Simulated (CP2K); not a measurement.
**RbAu under changes of volume**

One of the cells (34.410 Å³/atom); the others are scaled copies at fixed shape and fractional positions:

```
Au Rb
1.0
     4.09800    0.00000    0.00000
     0.00000    4.09800    0.00000
     0.00000    0.00000    4.09800
Au Rb
1 1
Direct
  0.00000 0.00000 0.00000
  0.50000 0.50000 0.50000
```

* Program: CP2K 2026.2
* Functional: PBEsol
* Potentials or basis: POTENTIAL_UZH Au GTH-PBE-q11, Rb GTH-PBE-q9; TZVP-MOLOPT-PBE-GTH basis
* Density cutoff: 6803 eV
* k mesh: 7 × 7 × 7
* Occupations: fermi-dirac, width 0.05 eV
* Spin: no spin polarisation

| volume (Å³/atom) | energy over the lowest point (meV/atom) | pressure (GPa) | gap on the mesh (eV) |
| --- | --- | --- | --- |
| 32.345 | 1.61 | 0.6 | 0.97 |
| 33.034 | 0.07 | 0.2 | 0.98 |
| 33.722 | 0.00 | -0.1 | 0.99 |
| 34.410 | 1.26 | -0.4 | 1.00 |
| 35.098 | 3.69 | -0.7 | 1.01 |
| 35.786 | 7.15 | -0.9 | 1.03 |
| 36.475 | ? | ? | ? |

Question: What does the run at 36.475 Å³/atom give?

Answer: Energy over the lowest point 11.51 meV/atom; pressure -1.1 GPa; gap on the mesh 1.04 eV.

Worked out: A Birch-Murnaghan fit of order 3 (a polynomial in V^(-2/3)) to the other rows has its minimum at 33.40 Å³/atom with B0 = V·E''(V) = 15.7 GPa and B' = 4.8. It gives 11.55 meV/atom at 36.475 Å³/atom, against the run's 11.51, and -dE/dV = -1.1 GPa, against -1.1. A straight line through the other rows of the gap, of slope 0.564 eV per unit of ln V, extrapolates to 1.04 eV, against the run's 1.04.

Energies are extrapolated to zero smearing.

Caveats: with these potentials and basis sets, volumes of gold and of layered tellurides can stand 1.5 % and more from those of plane-wave programs; the potentials were made for another functional, which shifts forces and pressure; spin-orbit coupling is left out, which moves the levels of the heavy elements; an odd mesh through Γ misses points on the zone boundary, where band edges often lie; the basis of atomic orbitals isn't converged, which shifts pressures, moduli and gaps.

Cost: 7 timed runs behind this (PBEsol single point; inputs of 2 atoms) took 25 to 40 s of wall time each (median 38 s), on one thread of Intel Xeon 6975P-C (Granite Rapids). Launch command: `OMP_NUM_THREADS=1 cp2k.psmp -i rbau_eos.inp -o rbau_eos.out`. The hosts were shared with other jobs, which can slow a run.
